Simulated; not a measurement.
# Cl₂GaGeH₃: trial inputs and their diagnosis

3 inputs were typed for Cl₂GaGeH₃. Each is run as it stands; the log then has to tell whether the result can be used.

Program: an electronic-structure code, Gaussian basis. Level of theory: the settings change from run to run. These are calculated values, not measurements.

## (1) The molecule

An earlier PBE0-D4 in a triple-zeta def2 set relaxation fixed the geometry.

SMILES `[Cl][Ga]([Cl])[GeH3]`, 7 atoms, charge 0, spin multiplicity 1.

Atoms are counted from 1 here; the program's logs count them from 0.

Bond lengths: Cl1–Ga2 2.142 Å, Ga2–Cl3 2.141 Å, Ga2–Ge4 2.427 Å, Ge4–H5 1.533 Å, Ge4–H6 1.534 Å, Ge4–H7 1.535 Å. Angles: Cl1–Ga2–Cl3 113.6°, Cl1–Ga2–Ge4 122.7°, Cl3–Ga2–Ge4 123.6°, Ga2–Ge4–H5 109.9°, Ga2–Ge4–H6 109.2°, Ga2–Ge4–H7 108.4°, H5–Ge4–H6 110.2°, H5–Ge4–H7 109.7°, H6–Ge4–H7 109.3°.

## (2) Try 1

Input file in.yaml:

```yaml
crystal:
  periodic: [false, false, false]
  atoms:
    - {symbol: Cl, position_ang: [-0.859882, -2.502744, 1.452279]}
    - {symbol: Ga, position_ang: [0.410183, -1.127097, 0.411675]}
    - {symbol: Cl, position_ang: [2.401790, -1.855297, 0.113286]}
    - {symbol: Ge, position_ang: [-0.360332, 1.038393, -0.368490]}
    - {symbol: H, position_ang: [0.840424, 1.927048, -0.713126]}
    - {symbol: H, position_ang: [-1.210636, 1.696706, 0.725309]}
    - {symbol: H, position_ang: [-1.221547, 0.822980, -1.620933]}
basis:
  gaussian: {orbitals: ANO-RCC-VTZP}
magnetization: {spin_polarized: true, initial_magnetization: 1}
hamiltonian: {xc: {name: B3LYP}, dispersion: d3bjatm}
```

Started as:

```
dft run in.yaml --threads 4 --pin off --events-out ev --progress --plain --max-ram 10444MiB
```

The program printed:

```text
Error: a molecule whose nuclei and cores have a total charge of 100 cannot have a net charge of 0 together with 1 unpaired electrons
```

It took 0.05 s on 4 threads of AMD EPYC 9R45, shared host.

**Diagnosis.** Refused before any calculation. The number of unpaired electrons doesn't fit the electron count. Cure: make charge and initial_magnetization agree: an even electron count takes an even number of unpaired electrons.

## (3) Try 2

Input file in.yaml:

```yaml
crystal:
  periodic: [false, false, false]
  atoms:
    - {symbol: Cl, position_ang: [-0.859882, -2.502744, 1.452279]}
    - {symbol: Ga, position_ang: [0.410183, -1.127097, 0.411675]}
    - {symbol: Cl, position_ang: [2.401790, -1.855297, 0.113286]}
    - {symbol: Ge, position_ang: [-0.360332, 1.038393, -0.368490]}
    - {symbol: H, position_ang: [0.840424, 1.927048, -0.713126]}
    - {symbol: H, position_ang: [-1.210636, 1.696706, 0.725309]}
    - {symbol: H, position_ang: [-1.221547, 0.822980, -1.620933]}
basis:
  gaussian: {orbitals: "6-31G*", fitting: {mean_field: def2-universal-jkfit}}
magnetization: {spin_polarized: true, initial_magnetization: 0}
hamiltonian: {xc: {name: HF}, dispersion: rvv10}
```

The command is unchanged.

The program printed:

```text
Error: inconsistent input (hamiltonian.dispersion, hamiltonian.xc): `dispersion: rvv10` has no transferable b for PBE exchange — Sabatini et al. (2013) fitted b=6.3 to rPW86, and the PBE refits of Peng & Perdew (2017) are task-dependent (b=6.6 S22 / b=10.0 layered). Use `xc: {exchange: rpw86, correlation: pbe}` for the original rVV10 or `xc: r2scan` for the r²SCAN+rVV10 pairing
```

Run time: 0.05 s. Hardware: 4 threads of AMD EPYC 9R45, shared host.

What is wrong: Refused before any calculation. The dispersion term doesn't go with the functional. To mend it, leave the dispersion key out, or pick one that has parameters for this functional.

## (4) Try 3

Input file in.yaml:

```yaml
crystal:
  periodic: [false, false, false]
  atoms:
    - {symbol: Cl, position_ang: [-0.859882, -2.502744, 1.452279]}
    - {symbol: Ga, position_ang: [0.410183, -1.127097, 0.411675]}
    - {symbol: Cl, position_ang: [2.401790, -1.855297, 0.113286]}
    - {symbol: Ge, position_ang: [-0.360332, 1.038393, -0.368490]}
    - {symbol: H, position_ang: [0.840424, 1.927048, -0.713126]}
    - {symbol: H, position_ang: [-1.210636, 1.696706, 0.725309]}
    - {symbol: H, position_ang: [-1.221547, 0.822980, -1.620933]}
basis:
  gaussian: {orbitals: def2-TZVPP}
hamiltonian: {xc: {name: r2SCAN0}, dispersion: d3bj}
scf: {lower_state_search: light}
scf: {max_iter: 3}
```

Same command.

The program printed:

```text
Error: YAML parse error: error: line 15 column 1: duplicate mapping key: scf, set DuplicateKeyPolicy in Options if acceptable
  --> <input>:15:1
   |
13 | hamiltonian: {xc: {name: r2SCAN0}, dispersion: d3bj}
14 | scf: {lower_state_search: light}
15 | scf: {max_iter: 3}
   | ^ duplicate mapping key: scf, set DuplicateKeyPolicy in Options if acceptable
```

Wall time 0.05 s (4 threads of AMD EPYC 9R45, shared host).

**Diagnosis.** The program refused the input before any cycle. The line that matters: «line 15 column 1: duplicate mapping key: scf, set DuplicateKeyPolicy in Options if acceptable» The same key is given twice at one level. Fix: merge the two into one block.

## (5) How the tries ended

```tsv
try	level	ended	cause	time
1	B3LYP/ANO-RCC-VTZP	refused	the number of unpaired electrons doesn't fit the electron count	0.05 s
2	HF/6-31G*	refused	the dispersion term doesn't go with the functional	0.05 s
3	r2SCAN0/def2-TZVPP	refused	the same key is given twice at one level	0.05 s
```

**Reading.** 3 refused. A refusal costs next to no computing time.
